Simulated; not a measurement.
Runs of the program on FeB2. Symmetry: P6/mmm, No. 191, hexagonal system. The conventional cell has a = 3.045 Å, b = 3.045 Å, c = 3.035 Å, α = 90.00°, β = 90.00°, γ = 120.00°. Fe (site symmetry 6/mmm) is surrounded by 12 B at 2.32 Å. Around B (site symmetry -6m2) lie 3 B at 1.76 Å.

```csv
task,level,spin,U,cell,k mesh,cutoff (eV),smearing,points for each segment of the path,hubbard projectors,double counting,mesh quality,gap on the mesh (eV),moment (μB)
relaxation of cell and atoms,HSE06,"collinear, ferromagnetic start",-,relaxed,6 × 6 × 6,420,fermi-dirac 0.05 eV,-,-,-,coarse,none,3.50
band structure,HSE06,"collinear, ferromagnetic start",-,as given,5 × 5 × 5,420,fermi-dirac 0.05 eV,4,-,-,coarse,none,3.52
single point,PBE0,"collinear, ferromagnetic start",-,as given,5 × 5 × 5,420,fermi-dirac 0.05 eV,-,-,-,coarse,none,3.36
phonons,PBEsol,"collinear, ferromagnetic start",-,as given,7 × 7 × 7,420,fermi-dirac 0.05 eV,-,-,-,not flagged,none,(c)
band structure,HSE06,"collinear, ferromagnetic start",-,as given,8 × 8 × 6,420,fermi-dirac 0.05 eV,4,-,-,not flagged,none,(b)
band structure,r2SCAN+U,"collinear, program default start",Fe d U = 4 eV,as given,10 × 10 × 9,500,fermi-dirac 0.1 eV,14,ortho-atomic (the default),fll (the default),not flagged,none,3.53
single point,r2SCAN0,"collinear, ferromagnetic start",-,as given,5 × 5 × 5,500,fermi-dirac 0.05 eV,-,-,-,coarse,none,3.55
single point,r2SCAN50,"collinear, ferromagnetic start",-,as given,5 × 5 × 5,500,fermi-dirac 0.05 eV,-,-,-,coarse,none,(a)
band structure,HSEsol,"collinear, ferromagnetic start",-,as given,5 × 5 × 5,420,fermi-dirac 0.05 eV,4,-,-,coarse,none,3.52
single point,r2SCANh,"collinear, ferromagnetic start",-,as given,5 × 5 × 5,500,fermi-dirac 0.05 eV,-,-,-,coarse,none,3.30
single point,PBE0,"collinear, ferromagnetic start",-,as given,8 × 8 × 6,420,fermi-dirac 0.05 eV,-,-,-,not flagged,none,3.46
single point,PBEsol0,"collinear, ferromagnetic start",-,as given,5 × 5 × 5,420,fermi-dirac 0.05 eV,-,-,-,coarse,none,3.36
```

Alike in all rows: potentials or basis built-in PAW.

Q: Estimate the missing entries.

A: (a) 3.74; (b) 3.51; (c) 2.20.

Caveats: some runs use coarse meshes; a cell with one magnetic atom can't hold antiferromagnetic order, which such compounds often take; the magnetic or orbital state may not be the lowest (some runs); the plane-wave basis is chosen anew once the cell has moved, so the energies of steps on either side of that aren't comparable (some runs); the U is typed as a test and isn't derived for this compound (some runs).

A k mesh can miss the band edges.

A gap of «none» marks a metal or a gap under the smearing width.

Not every run made on this cell is shown here.

Timing: 12 timed runs behind this took 16 s to 3.2 min of wall time each (median 45 s), on 1 to 2 threads of AMD EPYC 7R13 (Zen 3) or Intel Xeon at 2.3 GHz, plus one NVIDIA H100 GPU for 10 of the runs. Among them: PBEsol0 single point, 16 s on one NVIDIA H100 GPU, with 2 threads; r2SCAN50 single point, 19 s on one NVIDIA H100 GPU, with 2 threads; HSEsol band structure, 36 s on one NVIDIA H100 GPU, with 2 threads; r2SCANh single point, 53 s on one NVIDIA H100 GPU, with 2 threads; PBE0 single point (2 runs), 50 s to 2.2 min each on one NVIDIA H100 GPU, with 2 threads; r2SCAN+U band structure, 3.2 min on one thread. Launch command of the longest: `dft run input.yaml --threads 1 --pin off --max-ram 3584MiB --backend cpu --events-out ev --progress --plain --runs-dir out`. This isn't a like-for-like benchmark. The hosts were shared, so the times are rough. The program was a development build.
